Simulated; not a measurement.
# CH2Ga (quartet): PBE, BLYP, r2SCAN, B97M-V, PBE0, B3LYP over vertical spin and charge gaps, def2-QZVPP

Aim: run CH2Ga (quartet) with these functionals over vertical spin and charge gaps, and hold them against the top wave-function level at the same points.

Computed with an electronic-structure code, Gaussian basis. Level: def2-QZVPP, all electrons in the functionals.

To be run: PBE, BLYP, r2SCAN, B97M-V, PBE0, B3LYP, at charge 0, quartet; charge 0, doublet; charge 0, sextet; charge 1, triplet; charge 1, quintet.

10 further runs of the same task are left out: 10 set aside as unsound or not needed.

### Step 1. The geometry

The geometry is a PBE0/def2-TZVP stationary point (not a proven minimum). No spin-orbit coupling is included. The filled d shell of Ga may be among the frozen orbitals whatever the setting's name suggests; the logs give the count.

4 atoms, charge 0, spin multiplicity 4.

Atoms are counted from 1 here; the program's logs count them from 0.

Bond lengths: C1–Ga2 1.979 Å, C1–H3 1.085 Å, C1–H4 1.085 Å. Angles: Ga2–C1–H3 120.7°, Ga2–C1–H4 120.7°, H3–C1–H4 118.7°.

No dispersion term is added; B97M-V holds VV10 nonlocal correlation. B3LYP takes the VWN-RPA correlation.

The geometry shown and the zero of energy belong to the point charge 0, quartet. The yardstick, RCCSD(T), and other wave-function levels (R restricted, U unrestricted, valence and pair active spaces) come from earlier runs.

### Step 2. PBE, charge 0, quartet

The input, in.yaml:

```yaml
crystal:
  periodic: [false, false, false]
  atoms:
    - {symbol: C, position_ang: [0.000000, 0.000000, 1.634303]}
    - {symbol: Ga, position_ang: [0.000000, 0.000000, -0.344779]}
    - {symbol: H, position_ang: [0.000000, 0.933392, 2.187576]}
    - {symbol: H, position_ang: [0.000000, -0.933392, 2.187576]}
basis:
  gaussian: {orbitals: "def2-QZVPP.json"}
magnetization: {spin_polarized: true, initial_magnetization: 3}
hamiltonian: {xc: {name: PBE}}
output: {orbitals: {seedname: orbitals}}
```

Run with:

```
$ dft run in.yaml --threads 2 --pin off --events-out ev --progress --plain --max-ram 24576MiB --backend cuda --devices 0, --max-vram 18GiB
```

What it wrote (excerpt; [...] marks lines left out):

```text
Functional definition: PBE
  name "PBE"
  cite "Perdew, Burke & Ernzerhof, Phys. Rev. Lett. 77, 3865 (1996) doi:10.1103/PhysRevLett.77.3865"
  parent pbe
[...]
808 factors; their error is unknown
[...]
mean field -53435.29594700 eV, -1963.7109063079 hartree, gradient 2.2e-5 eV, S^2 3.754953; 4 other end points of the search recorded, 0 dependent functions left out
reference -53435.29599205 eV, -1963.7109079634 hartree; 21, 18 occupied and 185, 188 virtual orbitals, 808 factors
Total energy: -53435.29599205 eV, -1963.7109079634 hartree
```

Wall time 4.7 s (1 × H100 (card shared with other runs) with 2 threads of AMD EPYC 7R13, shared host); peak host memory 0.8 GiB.

From the report: ⟨S²⟩ of the determinant 3.755 (pure quartet: 3.75).

### Step 3. PBE, charge 0, doublet

in.yaml: that of step 2 with these lines changed.

```diff
@@ -9,3 +9,3 @@
   gaussian: {orbitals: "def2-QZVPP.json"}
-magnetization: {spin_polarized: true, initial_magnetization: 3}
+magnetization: {spin_polarized: true, initial_magnetization: 1}
 hamiltonian: {xc: {name: PBE}}
```

Same command.

What it wrote (excerpt; [...] marks lines left out):

```text
Functional definition: PBE
  name "PBE"
  cite "Perdew, Burke & Ernzerhof, Phys. Rev. Lett. 77, 3865 (1996) doi:10.1103/PhysRevLett.77.3865"
  parent pbe
[...]
808 factors; their error is unknown
[...]
mean field -53437.53350264 eV, -1963.7931349610 hartree, gradient 1.2e-5 eV, S^2 0.753782; 4 other end points of the search recorded, 0 dependent functions left out
reference -53437.53353986 eV, -1963.7931363288 hartree; 20, 19 occupied and 186, 187 virtual orbitals, 808 factors
Total energy: -53437.53353986 eV, -1963.7931363288 hartree
```

Run time: 10 s. Hardware: 1 × H100 (card shared with other runs) with 2 threads of AMD EPYC 7R13, shared host; peak host memory 0.8 GiB.

From the report: ⟨S²⟩ of the determinant 0.754 (pure doublet: 0.75).

From charge 0, quartet: -215.9 kJ/mol.

### Step 4. PBE, charge 0, sextet

in.yaml: that of step 3 with these lines changed.

```diff
@@ -9,3 +9,3 @@
   gaussian: {orbitals: "def2-QZVPP.json"}
-magnetization: {spin_polarized: true, initial_magnetization: 1}
+magnetization: {spin_polarized: true, initial_magnetization: 5}
 hamiltonian: {xc: {name: PBE}}
```

Launched as before.

What it wrote (excerpt; [...] marks lines left out):

```text
Functional definition: PBE
  name "PBE"
  cite "Perdew, Burke & Ernzerhof, Phys. Rev. Lett. 77, 3865 (1996) doi:10.1103/PhysRevLett.77.3865"
  parent pbe
[...]
808 factors; their error is unknown
[...]
mean field -53428.36030357 eV, -1963.4560261129 hartree, gradient 1.3e-5 eV, S^2 8.755711; 0 other end points of the search recorded, 0 dependent functions left out
reference -53428.36034734 eV, -1963.4560277212 hartree; 22, 17 occupied and 184, 189 virtual orbitals, 808 factors
Total energy: -53428.36034734 eV, -1963.4560277212 hartree
```

Wall time 6 s (1 × H100 (card shared with other runs) with 2 threads of AMD EPYC 7R13, shared host); peak host memory 0.8 GiB.

From the report: ⟨S²⟩ of the determinant 8.756 (pure sextet: 8.75).

From charge 0, quartet: +669.2 kJ/mol.

### Step 5. PBE, charge 1, triplet

in.yaml: that of step 4 with these lines changed.

```diff
@@ -9,3 +9,4 @@
   gaussian: {orbitals: "def2-QZVPP.json"}
-magnetization: {spin_polarized: true, initial_magnetization: 5}
+total_charge: 1
+magnetization: {spin_polarized: true, initial_magnetization: 2}
 hamiltonian: {xc: {name: PBE}}
```

The command is unchanged.

What it wrote (excerpt; [...] marks lines left out):

```text
Functional definition: PBE
  name "PBE"
  cite "Perdew, Burke & Ernzerhof, Phys. Rev. Lett. 77, 3865 (1996) doi:10.1103/PhysRevLett.77.3865"
  parent pbe
[...]
808 factors; their error is unknown
[...]
mean field -53429.49974845 eV, -1963.4978999400 hartree, gradient 4.1e-5 eV, S^2 2.006708; 0 other end points of the search recorded, 0 dependent functions left out
reference -53429.49979257 eV, -1963.4979015612 hartree; 20, 18 occupied and 186, 188 virtual orbitals, 808 factors
Total energy: -53429.49979257 eV, -1963.4979015612 hartree
```

It took 3.9 s on 1 × H100 (card shared with other runs) with 2 threads of AMD EPYC 7R13, shared host; peak host memory 0.8 GiB.

From the report: ⟨S²⟩ of the determinant 2.007 (pure triplet: 2.00).

From charge 0, quartet: +559.2 kJ/mol.

### Step 6. PBE, charge 1, quintet

in.yaml: that of step 5 with these lines changed.

```diff
@@ -10,3 +10,3 @@
 total_charge: 1
-magnetization: {spin_polarized: true, initial_magnetization: 2}
+magnetization: {spin_polarized: true, initial_magnetization: 4}
 hamiltonian: {xc: {name: PBE}}
```

Launched as before.

What it wrote (excerpt; [...] marks lines left out):

```text
Functional definition: PBE
  name "PBE"
  cite "Perdew, Burke & Ernzerhof, Phys. Rev. Lett. 77, 3865 (1996) doi:10.1103/PhysRevLett.77.3865"
  parent pbe
[...]
808 factors; their error is unknown
[...]
mean field -53422.56084366 eV, -1963.2428998922 hartree, gradient 1.6e-5 eV, S^2 6.004827; 10 other end points of the search recorded, 0 dependent functions left out
reference -53422.56089397 eV, -1963.2429017411 hartree; 21, 17 occupied and 185, 189 virtual orbitals, 808 factors
Total energy: -53422.56089397 eV, -1963.2429017411 hartree
```

Run time: 6.5 s. Hardware: 1 × H100 (card shared with other runs) with 2 threads of AMD EPYC 7R13, shared host; peak host memory 0.8 GiB.

From the report: ⟨S²⟩ of the determinant 6.005 (pure quintet: 6.00).

From charge 0, quartet: +1228.8 kJ/mol.

### Step 7. BLYP, charge 0, quartet

in.yaml: that of step 6 with these lines changed.

```diff
@@ -9,5 +9,3 @@
   gaussian: {orbitals: "def2-QZVPP.json"}
-total_charge: 1
-magnetization: {spin_polarized: true, initial_magnetization: 4}
-hamiltonian: {xc: {name: PBE}}
-output: {orbitals: {seedname: orbitals}}
+magnetization: {spin_polarized: true, initial_magnetization: 3}
+hamiltonian: {xc: {name: BLYP}}
```

Launched as before.

What it wrote (excerpt; [...] marks lines left out):

```text
Functional definition: BLYP
  name "BLYP"
  cite "Becke, Phys. Rev. A 38, 3098 (1988) doi:10.1103/PhysRevA.38.3098"
  cite "Lee, Yang & Parr, Phys. Rev. B 37, 785 (1988) doi:10.1103/PhysRevB.37.785"
[...]
808 factors; their error is unknown
[...]
mean field -53446.22489849 eV, -1964.1125378672 hartree, gradient 2.0e-5 eV, S^2 3.754429; 4 other end points of the search recorded, 0 dependent functions left out
reference -53446.22518292 eV, -1964.1125483197 hartree; 21, 18 occupied and 185, 188 virtual orbitals, 808 factors
Total energy: -53446.22518292 eV, -1964.1125483197 hartree
```

It took 4.7 s on 1 × H100 (card shared with other runs) with 2 threads of AMD EPYC 7R13, shared host; peak host memory 0.8 GiB.

From the report: ⟨S²⟩ of the determinant 3.754 (pure quartet: 3.75).

### Step 8. BLYP, charge 0, doublet

in.yaml: that of step 7 with these lines changed.

```diff
@@ -9,3 +9,3 @@
   gaussian: {orbitals: "def2-QZVPP.json"}
-magnetization: {spin_polarized: true, initial_magnetization: 3}
+magnetization: {spin_polarized: true, initial_magnetization: 1}
 hamiltonian: {xc: {name: BLYP}}
```

The command is unchanged.

What it wrote (excerpt; [...] marks lines left out):

```text
Functional definition: BLYP
  name "BLYP"
  cite "Becke, Phys. Rev. A 38, 3098 (1988) doi:10.1103/PhysRevA.38.3098"
  cite "Lee, Yang & Parr, Phys. Rev. B 37, 785 (1988) doi:10.1103/PhysRevB.37.785"
[...]
808 factors; their error is unknown
[...]
mean field -53448.66099298 eV, -1964.2020626885 hartree, gradient 7.9e-6 eV, S^2 0.753002; 4 other end points of the search recorded, 0 dependent functions left out
reference -53448.66127017 eV, -1964.2020728750 hartree; 20, 19 occupied and 186, 187 virtual orbitals, 808 factors
Total energy: -53448.66127017 eV, -1964.2020728750 hartree
```

Wall time 8.5 s (1 × H100 (card shared with other runs) with 2 threads of AMD EPYC 7R13, shared host); peak host memory 0.8 GiB.

From the report: ⟨S²⟩ of the determinant 0.753 (pure doublet: 0.75).

From charge 0, quartet: -235.0 kJ/mol.

### Step 9. BLYP, charge 0, sextet

in.yaml: that of step 8 with these lines changed.

```diff
@@ -9,3 +9,3 @@
   gaussian: {orbitals: "def2-QZVPP.json"}
-magnetization: {spin_polarized: true, initial_magnetization: 1}
+magnetization: {spin_polarized: true, initial_magnetization: 5}
 hamiltonian: {xc: {name: BLYP}}
```

The command is unchanged.

What it wrote (excerpt; [...] marks lines left out):

```text
Functional definition: BLYP
  name "BLYP"
  cite "Becke, Phys. Rev. A 38, 3098 (1988) doi:10.1103/PhysRevA.38.3098"
  cite "Lee, Yang & Parr, Phys. Rev. B 37, 785 (1988) doi:10.1103/PhysRevB.37.785"
[...]
808 factors; their error is unknown
[...]
mean field -53438.97029513 eV, -1963.8459361112 hartree, gradient 1.4e-5 eV, S^2 8.754380; 3 other end points of the search recorded, 0 dependent functions left out
reference -53438.97058369 eV, -1963.8459467155 hartree; 22, 17 occupied and 184, 189 virtual orbitals, 808 factors
Total energy: -53438.97058369 eV, -1963.8459467155 hartree
```

Run time: 7 s. Hardware: 1 × H100 (card shared with other runs) with 2 threads of AMD EPYC 7R13, shared host; peak host memory 0.8 GiB.

From the report: ⟨S²⟩ of the determinant 8.754 (pure sextet: 8.75).

From charge 0, quartet: +700.0 kJ/mol.

### Step 10. BLYP, charge 1, triplet

in.yaml: that of step 9 with these lines changed.

```diff
@@ -9,3 +9,4 @@
   gaussian: {orbitals: "def2-QZVPP.json"}
-magnetization: {spin_polarized: true, initial_magnetization: 5}
+total_charge: 1
+magnetization: {spin_polarized: true, initial_magnetization: 2}
 hamiltonian: {xc: {name: BLYP}}
```

The command is unchanged.

What it wrote (excerpt; [...] marks lines left out):

```text
Functional definition: BLYP
  name "BLYP"
  cite "Becke, Phys. Rev. A 38, 3098 (1988) doi:10.1103/PhysRevA.38.3098"
  cite "Lee, Yang & Parr, Phys. Rev. B 37, 785 (1988) doi:10.1103/PhysRevB.37.785"
[...]
808 factors; their error is unknown
[...]
mean field -53440.63995231 eV, -1963.9072948805 hartree, gradient 4.3e-5 eV, S^2 2.005639; 0 other end points of the search recorded, 0 dependent functions left out
reference -53440.64023431 eV, -1963.9073052438 hartree; 20, 18 occupied and 186, 188 virtual orbitals, 808 factors
Total energy: -53440.64023431 eV, -1963.9073052438 hartree
```

Run time: 3 s. Hardware: 1 × H100 (card shared with other runs) with 2 threads of AMD EPYC 7R13, shared host; peak host memory 0.8 GiB.

From the report: ⟨S²⟩ of the determinant 2.006 (pure triplet: 2.00).

From charge 0, quartet: +538.9 kJ/mol.

### Step 11. BLYP, charge 1, quintet

in.yaml: that of step 10 with these lines changed.

```diff
@@ -10,3 +10,3 @@
 total_charge: 1
-magnetization: {spin_polarized: true, initial_magnetization: 2}
+magnetization: {spin_polarized: true, initial_magnetization: 4}
 hamiltonian: {xc: {name: BLYP}}
```

Launched as before.

What it wrote (excerpt; [...] marks lines left out):

```text
Functional definition: BLYP
  name "BLYP"
  cite "Becke, Phys. Rev. A 38, 3098 (1988) doi:10.1103/PhysRevA.38.3098"
  cite "Lee, Yang & Parr, Phys. Rev. B 37, 785 (1988) doi:10.1103/PhysRevB.37.785"
[...]
808 factors; their error is unknown
[...]
mean field -53433.43589489 eV, -1963.6425506535 hartree, gradient 1.9e-5 eV, S^2 6.003721; 10 other end points of the search recorded, 0 dependent functions left out
reference -53433.43618556 eV, -1963.6425613356 hartree; 21, 17 occupied and 185, 189 virtual orbitals, 808 factors
Total energy: -53433.43618556 eV, -1963.6425613356 hartree
```

It took 8 s on 1 × H100 (card shared with other runs) with 2 threads of AMD EPYC 7R13, shared host; peak host memory 0.8 GiB.

From the report: ⟨S²⟩ of the determinant 6.004 (pure quintet: 6.00).

From charge 0, quartet: +1234.0 kJ/mol.

### Step 12. r2SCAN, charge 0, quartet

in.yaml: that of step 11 with these lines changed.

```diff
@@ -9,4 +9,3 @@
   gaussian: {orbitals: "def2-QZVPP.json"}
-total_charge: 1
-magnetization: {spin_polarized: true, initial_magnetization: 4}
-hamiltonian: {xc: {name: BLYP}}
+magnetization: {spin_polarized: true, initial_magnetization: 3}
+hamiltonian: {xc: {name: r2SCAN}}
```

The command is unchanged.

What it wrote (excerpt; [...] marks lines left out):

```text
Functional definition: r2SCAN
  name "r2SCAN"
  cite "Furness, Kaplan, Ning, Perdew & Sun, J. Phys. Chem. Lett. 11, 8208 (2020) doi:10.1021/acs.jpclett.0c02405"
  cite "Furness, Kaplan, Ning, Perdew & Sun, J. Phys. Chem. Lett. 11, 9248 (2020) doi:10.1021/acs.jpclett.0c03077"
  parent r2scan
[...]
808 factors; their error is unknown
[...]
mean field -53443.84508313 eV, -1964.0250812659 hartree, gradient 1.1e-5 eV, S^2 3.760527; 4 other end points of the search recorded, 0 dependent functions left out
reference -53443.84510330 eV, -1964.0250820070 hartree; 21, 18 occupied and 185, 188 virtual orbitals, 808 factors
Total energy: -53443.84510330 eV, -1964.0250820070 hartree
```

It took 9.5 s on 1 × H100 (card shared with other runs) with 2 threads of AMD EPYC 7R13, shared host; peak host memory 0.83 GiB.

From the report: ⟨S²⟩ of the determinant 3.761 (pure quartet: 3.75).

### Step 13. r2SCAN, charge 0, doublet

in.yaml: that of step 12 with these lines changed.

```diff
@@ -9,3 +9,3 @@
   gaussian: {orbitals: "def2-QZVPP.json"}
-magnetization: {spin_polarized: true, initial_magnetization: 3}
+magnetization: {spin_polarized: true, initial_magnetization: 1}
 hamiltonian: {xc: {name: r2SCAN}}
```

Same command.

What it wrote (excerpt; [...] marks lines left out):

```text
Functional definition: r2SCAN
  name "r2SCAN"
  cite "Furness, Kaplan, Ning, Perdew & Sun, J. Phys. Chem. Lett. 11, 8208 (2020) doi:10.1021/acs.jpclett.0c02405"
  cite "Furness, Kaplan, Ning, Perdew & Sun, J. Phys. Chem. Lett. 11, 9248 (2020) doi:10.1021/acs.jpclett.0c03077"
  parent r2scan
[...]
808 factors; their error is unknown
[...]
mean field -53445.90358506 eV, -1964.1007298165 hartree, gradient 2.3e-5 eV, S^2 0.756948; 5 other end points of the search recorded, 0 dependent functions left out
reference -53445.90360176 eV, -1964.1007304300 hartree; 20, 19 occupied and 186, 187 virtual orbitals, 808 factors
Total energy: -53445.90360176 eV, -1964.1007304300 hartree
```

It took 14 s on 1 × H100 (card shared with other runs) with 2 threads of AMD EPYC 7R13, shared host; peak host memory 0.83 GiB.

From the report: ⟨S²⟩ of the determinant 0.757 (pure doublet: 0.75).

From charge 0, quartet: -198.6 kJ/mol.

### Step 14. r2SCAN, charge 0, sextet

in.yaml: that of step 13 with these lines changed.

```diff
@@ -9,3 +9,3 @@
   gaussian: {orbitals: "def2-QZVPP.json"}
-magnetization: {spin_polarized: true, initial_magnetization: 1}
+magnetization: {spin_polarized: true, initial_magnetization: 5}
 hamiltonian: {xc: {name: r2SCAN}}
```

Same command.

What it wrote (excerpt; [...] marks lines left out):

```text
Functional definition: r2SCAN
  name "r2SCAN"
  cite "Furness, Kaplan, Ning, Perdew & Sun, J. Phys. Chem. Lett. 11, 8208 (2020) doi:10.1021/acs.jpclett.0c02405"
  cite "Furness, Kaplan, Ning, Perdew & Sun, J. Phys. Chem. Lett. 11, 9248 (2020) doi:10.1021/acs.jpclett.0c03077"
  parent r2scan
[...]
808 factors; their error is unknown
[...]
mean field -53437.32866231 eV, -1963.7856072175 hartree, gradient 1.7e-5 eV, S^2 8.760502; 0 other end points of the search recorded, 0 dependent functions left out
reference -53437.32868141 eV, -1963.7856079196 hartree; 22, 17 occupied and 184, 189 virtual orbitals, 808 factors
Total energy: -53437.32868141 eV, -1963.7856079196 hartree
```

It took 4.2 s on 1 × H100 (card shared with other runs) with 2 threads of AMD EPYC 7R13, shared host; peak host memory 0.82 GiB.

From the report: ⟨S²⟩ of the determinant 8.761 (pure sextet: 8.75).

From charge 0, quartet: +628.7 kJ/mol.

### Step 15. r2SCAN, charge 1, triplet

in.yaml: that of step 14 with these lines changed.

```diff
@@ -9,3 +9,4 @@
   gaussian: {orbitals: "def2-QZVPP.json"}
-magnetization: {spin_polarized: true, initial_magnetization: 5}
+total_charge: 1
+magnetization: {spin_polarized: true, initial_magnetization: 2}
 hamiltonian: {xc: {name: r2SCAN}}
```

Same command.

What it wrote (excerpt; [...] marks lines left out):

```text
Functional definition: r2SCAN
  name "r2SCAN"
  cite "Furness, Kaplan, Ning, Perdew & Sun, J. Phys. Chem. Lett. 11, 8208 (2020) doi:10.1021/acs.jpclett.0c02405"
  cite "Furness, Kaplan, Ning, Perdew & Sun, J. Phys. Chem. Lett. 11, 9248 (2020) doi:10.1021/acs.jpclett.0c03077"
  parent r2scan
[...]
808 factors; their error is unknown
[...]
mean field -53437.90723432 eV, -1963.8068693467 hartree, gradient 3.1e-5 eV, S^2 2.015647; 0 other end points of the search recorded, 0 dependent functions left out
reference -53437.90725007 eV, -1963.8068699257 hartree; 20, 18 occupied and 186, 188 virtual orbitals, 808 factors
Total energy: -53437.90725007 eV, -1963.8068699257 hartree
```

Wall time 3.9 s (1 × H100 (card shared with other runs) with 2 threads of AMD EPYC 7R13, shared host); peak host memory 0.82 GiB.

From the report: ⟨S²⟩ of the determinant 2.016 (pure triplet: 2.00).

From charge 0, quartet: +572.9 kJ/mol.

### Step 16. r2SCAN, charge 1, quintet

in.yaml: that of step 15 with these lines changed.

```diff
@@ -10,3 +10,3 @@
 total_charge: 1
-magnetization: {spin_polarized: true, initial_magnetization: 2}
+magnetization: {spin_polarized: true, initial_magnetization: 4}
 hamiltonian: {xc: {name: r2SCAN}}
```

Same command.

What it wrote (excerpt; [...] marks lines left out):

```text
Functional definition: r2SCAN
  name "r2SCAN"
  cite "Furness, Kaplan, Ning, Perdew & Sun, J. Phys. Chem. Lett. 11, 8208 (2020) doi:10.1021/acs.jpclett.0c02405"
  cite "Furness, Kaplan, Ning, Perdew & Sun, J. Phys. Chem. Lett. 11, 9248 (2020) doi:10.1021/acs.jpclett.0c03077"
  parent r2scan
[...]
808 factors; their error is unknown
[...]
mean field -53431.36682861 eV, -1963.5665138702 hartree, gradient 6.1e-5 eV, S^2 6.009057; 5 other end points of the search recorded, 0 dependent functions left out
reference -53431.36684854 eV, -1963.5665146027 hartree; 21, 17 occupied and 185, 189 virtual orbitals, 808 factors
Total energy: -53431.36684854 eV, -1963.5665146027 hartree
```

Wall time 7 s (1 × H100 (card shared with other runs) with 2 threads of AMD EPYC 7R13, shared host); peak host memory 0.82 GiB.

From the report: ⟨S²⟩ of the determinant 6.009 (pure quintet: 6.00).

From charge 0, quartet: +1204.0 kJ/mol.

### Step 17. B97M-V, charge 0, quartet

in.yaml: that of step 16 with these lines changed.

```diff
@@ -9,4 +9,3 @@
   gaussian: {orbitals: "def2-QZVPP.json"}
-total_charge: 1
-magnetization: {spin_polarized: true, initial_magnetization: 4}
-hamiltonian: {xc: {name: r2SCAN}}
+magnetization: {spin_polarized: true, initial_magnetization: 3}
+hamiltonian: {xc: {name: B97M-V}}
```

The command is unchanged.

What it wrote (excerpt; [...] marks lines left out):

```text
Functional definition: B97M-V
  name "B97M-V"
  cite "Mardirossian & Head-Gordon, J. Chem. Phys. 142, 074111 (2015) doi:10.1063/1.4907719"
  cite "Becke, J. Chem. Phys. 107, 8554 (1997) doi:10.1063/1.475007"
  cite "Vydrov & Van Voorhis, J. Chem. Phys. 133, 244103 (2010) doi:10.1063/1.3521275"
  # Of w^i u^j: cxij and so on, Table III.
[...]
  gx(w, u) = cx00 + cx01*u + cx02*u^2 + (cx10 + cx11*u)*w
[...]
      + integral(e_c_pw_mod_opposite_spin*gos(b97_w_opposite, b97_u_opposite)) + vv10(b, c)
the host takes the grids with the factors
808 factors; their error is unknown
[...]
mean field -53434.40031884 eV, -1963.6779925801 hartree, gradient 1.6e-5 eV, S^2 3.757034; 4 other end points of the search recorded, 0 dependent functions left out
reference -53434.40038262 eV, -1963.6779949239 hartree; 21, 18 occupied and 185, 188 virtual orbitals, 808 factors
Total energy: -53434.40038262 eV, -1963.6779949239 hartree
```

It took 19 s on 1 × H100 (card shared with other runs) with 2 threads of AMD EPYC 7R13, shared host; peak host memory 1.1 GiB.

From the report: ⟨S²⟩ of the determinant 3.757 (pure quartet: 3.75).

(Part 1 of 2 ends here.)
